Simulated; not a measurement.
**C₂H₇GaOSi: a spread of methods and bases**

How do the results and run time of C₂H₇GaOSi respond when the settings are drawn wide?

Method: the settings change from run to run; program: unnamed code, Gaussian basis.

## 1. The molecule

An earlier PBE0-D4 in a triple-zeta def2 set relaxation fixed the geometry.

12 atoms, charge 0, spin multiplicity 1.

Atoms are counted from 1 here; the program's logs count them from 0.

Bond lengths: C1–C2 1.333 Å, C1–H6 1.088 Å, C1–H7 1.088 Å, C2–Ga3 1.953 Å, C2–H8 1.089 Å, Ga3–O4 1.796 Å, Ga3–Si5 2.403 Å, O4–H9 0.959 Å, Si5–H10 1.488 Å, Si5–H11 1.489 Å, Si5–H12 1.488 Å. Angles: C2–C1–H6 122.6°, C2–C1–H7 122.0°, H6–C1–H7 115.5°, C1–C2–Ga3 120.7°, C1–C2–H8 117.8°, Ga3–C2–H8 121.5°, C2–Ga3–O4 118.7°, C2–Ga3–Si5 127.0°, O4–Ga3–Si5 114.2°, Ga3–O4–H9 114.4°, Ga3–Si5–H10 110.6°, Ga3–Si5–H11 111.4°, Ga3–Si5–H12 110.6°, H10–Si5–H11 107.9°, H10–Si5–H12 108.3°, H11–Si5–H12 107.9°.

## 2. SVWN5/aug-cc-pVTZ

This run has multiplicity 3, atoms shaken by 0.03 Å, a grid of angular degree 11.

File in.yaml:

```yaml
crystal:
  periodic: [false, false, false]
  atoms:
    - {symbol: C, position_ang: [-2.107347, -0.482612, -0.504264]}
    - {symbol: C, position_ang: [-1.570930, -0.159533, 0.667989]}
    - {symbol: Ga, position_ang: [0.327739, 0.251546, 0.722217]}
    - {symbol: O, position_ang: [1.100985, 0.711645, 2.297334]}
    - {symbol: Si, position_ang: [1.918227, 0.199052, -1.117575]}
    - {symbol: H, position_ang: [-3.209771, -0.782389, -0.582959]}
    - {symbol: H, position_ang: [-1.543603, -0.598425, -1.477381]}
    - {symbol: H, position_ang: [-2.184531, -0.135465, 1.508260]}
    - {symbol: H, position_ang: [0.429902, 0.708051, 3.004946]}
    - {symbol: H, position_ang: [3.000094, -0.839900, -0.774300]}
    - {symbol: H, position_ang: [1.313569, -0.166836, -2.384769]}
    - {symbol: H, position_ang: [2.508013, 1.523639, -1.371443]}
basis:
  gaussian: {orbitals: aug-cc-pVTZ, final_grid: {core_spheres: 5, valence_spheres: 4, degree: 11}}
magnetization: {spin_polarized: true, initial_magnetization: 2}
hamiltonian: {xc: {name: SVWN5}}
output: {forces: true}
```

Started as:

```
> dft run in.yaml --threads 4 --pin off --events-out ev --progress --plain --max-ram 10444MiB
```

The log of the run:

```text
Functional definition: SVWN5
  name "SVWN5"
  cite "Dirac, Proc. Camb. Phil. Soc. 26, 376 (1930) doi:10.1017/S0305004100016108"
  cite "Slater, Phys. Rev. 81, 385 (1951) doi:10.1103/PhysRev.81.385"
  cite "Vosko, Wilk & Nusair, Can. J. Phys. 58, 1200 (1980) doi:10.1139/p80-159"
  exchange = slater_x
  correlation = vwn5_c
1832 factors; their error is unknown
mean field evaluation 1: about -64307.6058 eV, gradient 8.5e1 eV
mean field evaluation 2: about -63908.9389 eV, gradient 2.2e2 eV
mean field evaluation 4: about -64297.9937 eV, gradient 7.2e1 eV
mean field evaluation 8: about -64340.6783 eV, gradient 7.1e0 eV
mean field evaluation 16: about -64340.9723 eV, gradient 2.0e-1 eV
mean field evaluation 32: about -64340.9725 eV, gradient 1.4e-4 eV
mean field evaluation 64: about -64340.9559 eV, gradient 1.2e0 eV
mean field evaluation 96: about -64340.6225 eV, gradient 3.0e0 eV
mean field -64340.97246744 eV, -2364.4871263007 hartree, gradient 6.0e-6 eV, S^2 2.001803; 10 other end points of the search recorded, 0 dependent functions left out
the calculation of the forces begins
reference -64340.97256402 eV, -2364.4871298503 hartree; 37, 35 occupied and 371, 373 virtual orbitals, 1832 factors
Total energy: -64340.97256402 eV, -2364.4871298503 hartree
Atom 0 at    -2.107347    -0.482612    -0.504264 Å, force    -0.618774    -0.715446    -1.675014 eV/Å
Atom 1 at    -1.570930    -0.159533     0.667989 Å, force     0.764589    -0.301970    -2.491639 eV/Å
Atom 2 at     0.327739     0.251546     0.722217 Å, force     0.520066     0.255624     0.809383 eV/Å
Atom 3 at     1.100985     0.711645     2.297334 Å, force    -0.572495    -0.204017    -0.334562 eV/Å
Atom 4 at     1.918227     0.199052    -1.117575 Å, force     0.359809    -0.586063     0.607441 eV/Å
Atom 5 at    -3.209771    -0.782389    -0.582959 Å, force     1.093309     0.324993     0.164486 eV/Å
Atom 6 at    -1.543603    -0.598425    -1.477381 Å, force    -0.593472     0.220874     0.917120 eV/Å
Atom 7 at    -2.184531    -0.135465     1.508260 Å, force    -0.541056     0.371230     2.331567 eV/Å
Atom 8 at     0.429902     0.708051     3.004946 Å, force     0.299268     0.093140     0.084661 eV/Å
Atom 9 at     3.000094    -0.839900    -0.774300 Å, force    -0.353017     0.405636     0.011931 eV/Å
Atom 10 at     1.313569    -0.166836    -2.384769 Å, force    -0.619715    -0.364091    -0.604310 eV/Å
Atom 11 at     2.508013     1.523639    -1.371443 Å, force     0.261488     0.500090     0.178935 eV/Å
Dipole moment:    -0.250399    -0.113096    -0.208916 e Å
```

Run time: 17 s. Hardware: 4 threads of INTEL XEON PLATINUM 8581C at 2.30GHz, shared host; peak memory 1.6 GiB.

Largest force 2.624 eV/Å, dipole 1.66 D, ⟨S²⟩ 2.002.

## 3. B97/pcseg-2

Options: a grid of angular degree 23, the search for lower states set to light.

File in.yaml:

```yaml
crystal:
  periodic: [false, false, false]
  atoms:
    - {symbol: C, position_ang: [-2.124527, -0.540297, -0.524393]}
    - {symbol: C, position_ang: [-1.555922, -0.191642, 0.629196]}
    - {symbol: Ga, position_ang: [0.352570, 0.216095, 0.715696]}
    - {symbol: O, position_ang: [1.065826, 0.680166, 2.296986]}
    - {symbol: Si, position_ang: [1.926060, 0.172733, -1.099974]}
    - {symbol: H, position_ang: [-3.183916, -0.773930, -0.608463]}
    - {symbol: H, position_ang: [-1.555419, -0.610229, -1.448857]}
    - {symbol: H, position_ang: [-2.189342, -0.142907, 1.514213]}
    - {symbol: H, position_ang: [0.439856, 0.698433, 3.023899]}
    - {symbol: H, position_ang: [3.016398, -0.802018, -0.824810]}
    - {symbol: H, position_ang: [1.271391, -0.222034, -2.378266]}
    - {symbol: H, position_ang: [2.537025, 1.515631, -1.295217]}
basis:
  gaussian: {orbitals: pcseg-2, final_grid: {core_spheres: 8, valence_spheres: 7, degree: 23}}
hamiltonian: {xc: {name: B97}}
scf: {lower_state_search: light}
output: {forces: true}
```

Same command.

The log of the run:

```text
Functional definition: B97
  name "B97"
  cite "Becke, J. Chem. Phys. 107, 8554 (1997) doi:10.1063/1.475007"
  parameter cx = 0.1943
  parameter cx0 = 0.8094
  parameter cx1 = 0.5073
  parameter cx2 = 0.7481
  parameter css0 = 0.1737
  parameter css1 = 2.3487
  parameter css2 = -2.4868
  parameter cos0 = 0.9454
  parameter cos1 = 0.7471
  parameter cos2 = -4.5961
  exchange = spin_sum(e_x_unif_s*poly(b97_u_x, cx0, cx1, cx2)) + cx*exact_x
  correlation = spin_sum(e_c_pw_same_spin*poly(b97_u_same, css0, css1, css2))
      + integral(e_c_pw_opposite_spin*poly(b97_u_opposite, cos0, cos1, cos2))
1518 factors; their error is unknown
mean field evaluation 1: about -64475.7568 eV, gradient 8.1e1 eV
mean field evaluation 2: about -64440.9241 eV, gradient 1.5e2 eV
mean field evaluation 4: about -64488.7165 eV, gradient 9.7e0 eV
mean field evaluation 8: about -64488.9393 eV, gradient 6.1e-2 eV
mean field evaluation 16: about -64489.1689 eV, gradient 1.3e-4 eV
mean field -64489.16891754 eV, -2369.9332453910 hartree, gradient 4.4e-5 eV, S^2 0.000000; 0 other end points of the search recorded, 0 dependent functions left out
the calculation of the forces begins
reference -64489.16896043 eV, -2369.9332469672 hartree; 36, 36 occupied and 229, 229 virtual orbitals, 1518 factors
Total energy: -64489.16896043 eV, -2369.9332469672 hartree
Atom 0 at    -2.124527    -0.540297    -0.524393 Å, force    -0.158333    -0.084927    -0.258405 eV/Å
Atom 1 at    -1.555922    -0.191642     0.629196 Å, force    -0.049192     0.039509     0.245648 eV/Å
Atom 2 at     0.352570     0.216095     0.715696 Å, force     0.015177    -0.016012    -0.094561 eV/Å
Atom 3 at     1.065826     0.680166     2.296986 Å, force     0.071717     0.061586     0.233209 eV/Å
Atom 4 at     1.926060     0.172733    -1.099974 Å, force     0.139940    -0.001135    -0.149019 eV/Å
Atom 5 at    -3.183916    -0.773930    -0.608463 Å, force    -0.005291    -0.004407    -0.017230 eV/Å
Atom 6 at    -1.555419    -0.610229    -1.448857 Å, force    -0.022384    -0.005695    -0.006542 eV/Å
Atom 7 at    -2.189342    -0.142907     1.514213 Å, force    -0.013384     0.000189     0.014186 eV/Å
Atom 8 at     0.439856     0.698433     3.023899 Å, force     0.020892     0.009622     0.026497 eV/Å
Atom 9 at     3.016398    -0.802018    -0.824810 Å, force    -0.010715     0.015648    -0.009202 eV/Å
Atom 10 at     1.271391    -0.222034    -2.378266 Å, force     0.014744     0.006503     0.017214 eV/Å
Atom 11 at     2.537025     1.515631    -1.295217 Å, force    -0.003173    -0.020879    -0.001796 eV/Å
Dipole moment:    -0.447988    -0.098994    -0.036314 e Å
```

Wall time 2.7 s (4 threads of INTEL XEON PLATINUM 8581C at 2.30GHz, shared host); peak memory 0.81 GiB.

Largest force 0.315 eV/Å, dipole 2.21 D.

## 4. wB97/aug-cc-pVTZ

Set apart from the defaults: charge -1, multiplicity 2, density fitting with cc-pVTZ-jkfit, the search for lower states set to off.

Changes to in.yaml since step 3:

```diff
@@ -16,5 +16,7 @@
 basis:
-  gaussian: {orbitals: pcseg-2, final_grid: {core_spheres: 8, valence_spheres: 7, degree: 23}}
-hamiltonian: {xc: {name: B97}}
-scf: {lower_state_search: light}
+  gaussian: {orbitals: aug-cc-pVTZ, fitting: {mean_field: cc-pVTZ-jkfit}}
+total_charge: -1
+magnetization: {spin_polarized: true, initial_magnetization: 1}
+hamiltonian: {xc: {name: wB97}}
+scf: {lower_state_search: off}
 output: {forces: true}
```

The command is unchanged.

The log of the run:

```text
Functional definition: wB97
  name "wB97"
  cite "Chai & Head-Gordon, J. Chem. Phys. 128, 084106 (2008) doi:10.1063/1.2834918"
  cite "Becke, J. Chem. Phys. 107, 8554 (1997) doi:10.1063/1.475007"
  parameter omega = 0.4/bohr
  parameter cx1 = 1.13116
  parameter cx2 = -2.74915
  parameter cx3 = 12.0900
  parameter cx4 = -5.71642
  parameter css1 = -2.55352
  parameter css2 = 11.8926
  parameter css3 = -26.9452
  parameter css4 = 17.0927
  parameter cos1 = 3.99051
  parameter cos2 = -17.0066
  parameter cos3 = 1.07292
  parameter cos4 = 8.88211
  # The coefficients of nought are those of the uniform gas.
  exchange = spin_sum(e_x_unif_sr(omega)*poly(b97_u_x, 1, cx1, cx2, cx3, cx4)) + exact_x_lr(omega)
  correlation = spin_sum(e_c_pw_same_spin*poly(b97_u_same, 1, css1, css2, css3, css4))
      + integral(e_c_pw_opposite_spin*poly(b97_u_opposite, 1, cos1, cos2, cos3, cos4))
these checks for a lower state are left out or cut short: stability, starts, cluster_reference, orbital_swaps, neighbouring_geometries, increment
775 factors; integrals over basis functions are off by at most 7.4e-1 eV
775 factors; integrals over basis functions are off by at most 1.9e-2 eV
mean field evaluation 1: about -64489.1364 eV, gradient 3.9e1 eV
mean field evaluation 2: about -64488.9915 eV, gradient 4.3e1 eV
mean field evaluation 4: about -64496.5177 eV, gradient 1.6e0 eV
mean field evaluation 8: about -64496.6566 eV, gradient 3.1e-1 eV
mean field evaluation 16: about -64496.6691 eV, gradient 1.2e-2 eV
mean field -64496.66915427 eV, -2370.2088740071 hartree, gradient 9.8e-6 eV, S^2 0.766976; 0 other end points of the search recorded, 0 dependent functions left out
the calculation of the forces begins
reference -64496.66914293 eV, -2370.2088735900 hartree; 37, 36 occupied and 371, 372 virtual orbitals, 775 factors
Total energy: -64496.66914293 eV, -2370.2088735900 hartree
Atom 0 at    -2.124527    -0.540297    -0.524393 Å, force    -0.951847    -0.386707    -0.952805 eV/Å
Atom 1 at    -1.555922    -0.191642     0.629196 Å, force     1.327767     0.408598     0.679155 eV/Å
Atom 2 at     0.352570     0.216095     0.715696 Å, force    -0.722739    -0.395927    -1.223770 eV/Å
Atom 3 at     1.065826     0.680166     2.296986 Å, force     0.548733     0.391756     1.386433 eV/Å
Atom 4 at     1.926060     0.172733    -1.099974 Å, force    -0.916789     0.013367     0.996548 eV/Å
Atom 5 at    -3.183916    -0.773930    -0.608463 Å, force    -0.094616    -0.025932    -0.032497 eV/Å
Atom 6 at    -1.555419    -0.610229    -1.448857 Å, force     0.025849     0.001618    -0.019289 eV/Å
Atom 7 at    -2.189342    -0.142907     1.514213 Å, force    -0.083844    -0.007276     0.049076 eV/Å
Atom 8 at     0.439856     0.698433     3.023899 Å, force     0.068644    -0.022880    -0.183191 eV/Å
Atom 9 at     3.016398    -0.802018    -0.824810 Å, force     0.356876     0.002050    -0.251587 eV/Å
Atom 10 at     1.271391    -0.222034    -2.378266 Å, force     0.092132    -0.018715    -0.187542 eV/Å
Atom 11 at     2.537025     1.515631    -1.295217 Å, force     0.349832     0.040049    -0.260531 eV/Å
Dipole moment:    -0.154360    -0.013415     0.086119 e Å
Checks for a lower state left out: stability, starts, cluster_reference, orbital_swaps, neighbouring_geometries, increment
```

Wall time 14 s (4 threads of INTEL XEON PLATINUM 8581C at 2.30GHz, shared host); peak memory 1.7 GiB.

Largest force 1.546 eV/Å, ⟨S²⟩ 0.767.

## 5. CAM-B3LYP/x2c-TZVPPall

Set apart from the defaults: high accuracy, the search for lower states set to light.

Changes to in.yaml since step 4:

```diff
@@ -16,7 +16,6 @@
 basis:
-  gaussian: {orbitals: aug-cc-pVTZ, fitting: {mean_field: cc-pVTZ-jkfit}}
-total_charge: -1
-magnetization: {spin_polarized: true, initial_magnetization: 1}
-hamiltonian: {xc: {name: wB97}}
-scf: {lower_state_search: off}
+  gaussian: {orbitals: x2c-TZVPPall}
+hamiltonian: {xc: {name: CAM-B3LYP}}
+accuracy: high
+scf: {lower_state_search: light}
 output: {forces: true}
```

The command is unchanged.

The log of the run:

```text
Functional definition: CAM-B3LYP
  name "CAM-B3LYP"
  cite "Yanai, Tew & Handy, Chem. Phys. Lett. 393, 51 (2004) doi:10.1016/j.cplett.2004.06.011"
  cite "Iikura, Tsuneda, Yanai & Hirao, J. Chem. Phys. 115, 3540 (2001) doi:10.1063/1.1383587"
  cite "Becke, Phys. Rev. A 38, 3098 (1988) doi:10.1103/PhysRevA.38.3098"
  cite "Lee, Yang & Parr, Phys. Rev. B 37, 785 (1988) doi:10.1103/PhysRevB.37.785"
  cite "Vosko, Wilk & Nusair, Can. J. Phys. 58, 1200 (1980) doi:10.1139/p80-159"
  parameter alpha = 0.19
  parameter beta = 0.46
  parameter omega = 0.33/bohr
  parameter ac = 0.81
  # Exact exchange under (alpha + beta erf(omega r))/r, Becke's under what is left of 1/r.
  exchange = (1 - alpha - beta)*b88_x + beta*b88_x_sr(omega) + alpha*exact_x + beta*exact_x_lr(omega)
  correlation = (1 - ac)*vwn5_c + ac*lyp_c
4901 factors; integrals over basis functions are off by at most 5.7e-8 eV
710 factors; integrals over basis functions are off by at most 2.3e-9 eV
mean field evaluation 1: about -65021.0468 eV, gradient 7.4e1 eV
mean field evaluation 2: about -65010.9940 eV, gradient 1.1e2 eV
mean field evaluation 4: about -65030.8961 eV, gradient 4.4e0 eV
mean field evaluation 8: about -65031.0229 eV, gradient 4.0e-1 eV
mean field evaluation 16: about -65031.0232 eV, gradient 1.1e-4 eV
mean field -65031.02321480 eV, -2389.8460235330 hartree, gradient 5.7e-8 eV, S^2 0.000000; 0 other end points of the search recorded, 0 dependent functions left out
the calculation of the forces begins
reference -65031.02323943 eV, -2389.8460244382 hartree; 36, 36 occupied and 245, 245 virtual orbitals, 4901 factors
Total energy: -65031.02323943 eV, -2389.8460244382 hartree
Relativity: scalar
Atom 0 at    -2.124527    -0.540297    -0.524393 Å, force     0.066923     0.039158     0.129234 eV/Å
Atom 1 at    -1.555922    -0.191642     0.629196 Å, force    -0.034982    -0.031418    -0.120997 eV/Å
Atom 2 at     0.352570     0.216095     0.715696 Å, force     0.000262    -0.017428    -0.086487 eV/Å
Atom 3 at     1.065826     0.680166     2.296986 Å, force    -0.134981    -0.043262    -0.077815 eV/Å
Atom 4 at     1.926060     0.172733    -1.099974 Å, force     0.054204     0.007543    -0.019048 eV/Å
Atom 5 at    -3.183916    -0.773930    -0.608463 Å, force     0.112776     0.027501     0.021258 eV/Å
Atom 6 at    -1.555419    -0.610229    -1.448857 Å, force    -0.063018     0.007266     0.098852 eV/Å
Atom 7 at    -2.189342    -0.142907     1.514213 Å, force     0.074459    -0.004201    -0.096741 eV/Å
Atom 8 at     0.439856     0.698433     3.023899 Å, force     0.060169     0.012586     0.001266 eV/Å
Atom 9 at     3.016398    -0.802018    -0.824810 Å, force    -0.128068     0.109440    -0.026007 eV/Å
Atom 10 at     1.271391    -0.222034    -2.378266 Å, force     0.066424     0.044054     0.149567 eV/Å
Atom 11 at     2.537025     1.515631    -1.295217 Å, force    -0.074169    -0.151239     0.026920 eV/Å
Dipole moment:    -0.436100    -0.099230    -0.049537 e Å
```

It took 16 s on 4 threads of INTEL XEON PLATINUM 8581C at 2.30GHz, shared host; peak memory 2.7 GiB.

Largest force 0.171 eV/Å, dipole 2.16 D.

## 6. BHLYP/cc-pVTZ

This run has a grid of angular degree 11, D4 dispersion.

Changes to in.yaml since step 5:

```diff
@@ -16,6 +16,3 @@
 basis:
-  gaussian: {orbitals: x2c-TZVPPall}
-hamiltonian: {xc: {name: CAM-B3LYP}}
-accuracy: high
-scf: {lower_state_search: light}
-output: {forces: true}
+  gaussian: {orbitals: cc-pVTZ, final_grid: {core_spheres: 5, valence_spheres: 4, degree: 11}}
+hamiltonian: {xc: {name: BHLYP}, dispersion: d4}
```

Launched as before.

The log of the run:

```text
Functional definition: BHLYP
  name "BHLYP"
  cite "Becke, J. Chem. Phys. 98, 1372 (1993) doi:10.1063/1.464304"
  cite "Becke, Phys. Rev. A 38, 3098 (1988) doi:10.1103/PhysRevA.38.3098"
  cite "Lee, Yang & Parr, Phys. Rev. B 37, 785 (1988) doi:10.1103/PhysRevB.37.785"
  parameter a = 0.5
  exchange = (1 - a)*b88_x + a*exact_x
  correlation = lyp_c
1749 factors; their error is unknown
mean field evaluation 1: about -64482.1535 eV, gradient 6.5e1 eV
mean field evaluation 2: about -64477.7007 eV, gradient 8.2e1 eV
mean field evaluation 4: about -64490.1699 eV, gradient 3.3e0 eV
mean field evaluation 8: about -64490.2000 eV, gradient 8.4e-2 eV
mean field evaluation 16: about -64490.6936 eV, gradient 8.9e-5 eV
mean field -64490.69364685 eV, -2369.9892781597 hartree, gradient 1.7e-5 eV, S^2 0.000000; 0 other end points of the search recorded, 0 dependent functions left out
reference -64490.69380523 eV, -2369.9892839800 hartree; 36, 36 occupied and 229, 229 virtual orbitals, 1749 factors
Total energy: -64491.05772230 eV, -2370.0026576857 hartree
```

Wall time 1.6 s (4 threads of INTEL XEON PLATINUM 8581C at 2.30GHz, shared host).

## 7. HF/aug-pcseg-2

Set apart from the defaults: atoms shaken by 0.08 Å.

File in.yaml:

```yaml
crystal:
  periodic: [false, false, false]
  atoms:
    - {symbol: C, position_ang: [-2.065465, -0.626264, -0.528732]}
    - {symbol: C, position_ang: [-1.448045, -0.217266, 0.605128]}
    - {symbol: Ga, position_ang: [0.534941, 0.082705, 0.696057]}
    - {symbol: O, position_ang: [1.031873, 0.746362, 2.289585]}
    - {symbol: Si, position_ang: [1.955885, 0.159259, -1.110484]}
    - {symbol: H, position_ang: [-3.168908, -0.816291, -0.680879]}
    - {symbol: H, position_ang: [-1.495175, -0.721524, -1.505425]}
    - {symbol: H, position_ang: [-2.011240, 0.005818, 1.494710]}
    - {symbol: H, position_ang: [0.406512, 0.692330, 2.989100]}
    - {symbol: H, position_ang: [3.080240, -0.783441, -0.728133]}
    - {symbol: H, position_ang: [1.307199, -0.302651, -2.421524]}
    - {symbol: H, position_ang: [2.598081, 1.475593, -1.331282]}
basis:
  gaussian: {orbitals: aug-pcseg-2}
hamiltonian: {xc: {name: HF}}
output: {forces: true}
```

The command is unchanged.

The log of the run:

```text
Functional definition: HF
  name "HF"
  cite "Fock, Z. Phys. 61, 126 (1930) doi:10.1007/BF01340294"
  parent pbe
  exchange = exact_x
  correlation = 0
2165 factors; their error is unknown
mean field evaluation 1: about -64400.2649 eV, gradient 5.0e1 eV
mean field evaluation 2: about -64404.1271 eV, gradient 3.3e1 eV
mean field evaluation 4: about -64406.1479 eV, gradient 1.7e0 eV
mean field evaluation 8: about -64406.1577 eV, gradient 9.5e-2 eV
mean field evaluation 16: about -64407.2045 eV, gradient 9.0e-6 eV
mean field -64407.20449376 eV, -2366.9211083744 hartree, gradient 9.0e-6 eV, S^2 0.000000; 0 other end points of the search recorded, 0 dependent functions left out
the calculation of the forces begins
reference -64407.20449376 eV, -2366.9211083744 hartree; 36, 36 occupied and 372, 372 virtual orbitals, 2165 factors
Total energy: -64407.20449376 eV, -2366.9211083744 hartree
Atom 0 at    -2.065465    -0.626264    -0.528732 Å, force     0.086471     0.420266    -0.646016 eV/Å
Atom 1 at    -1.448045    -0.217266     0.605128 Å, force    -0.154989    -0.571814    -1.507322 eV/Å
Atom 2 at     0.534941     0.082705     0.696057 Å, force    -1.942301     0.760434     1.188028 eV/Å
Atom 3 at     1.031873     0.746362     2.289585 Å, force     0.043745    -0.349075    -0.133124 eV/Å
Atom 4 at     1.955885     0.159259    -1.110484 Å, force     1.536592    -0.776202    -1.571785 eV/Å
Atom 5 at    -3.168908    -0.816291    -0.680879 Å, force     1.606531     0.417470     0.648287 eV/Å
Atom 6 at    -1.495175    -0.721524    -1.505425 Å, force    -0.739784    -0.137427     1.719452 eV/Å
Atom 7 at    -2.011240     0.005818     1.494710 Å, force    -0.385854    -0.351991    -0.056233 eV/Å
Atom 8 at     0.406512     0.692330     2.989100 Å, force     0.110235     0.061165    -0.067847 eV/Å
Atom 9 at     3.080240    -0.783441    -0.728133 Å, force    -0.374131     0.268268    -0.435201 eV/Å
Atom 10 at     1.307199    -0.302651    -2.421524 Å, force     0.413187     0.260796     0.842004 eV/Å
Atom 11 at     2.598081     1.475593    -1.331282 Å, force    -0.199701    -0.001891     0.019758 eV/Å
Dipole moment:    -0.315144    -0.194048    -0.107721 e Å
```

It took 8.5 s on 4 threads of INTEL XEON PLATINUM 8581C at 2.30GHz, shared host; peak memory 2.3 GiB.

Largest force 2.400 eV/Å, dipole 1.85 D.

(Continued in part 2 of 2.)

Hardware for the timed runs behind this: 4 threads of Intel Xeon Platinum 8581C. The machines were shared, and the program was a development build.
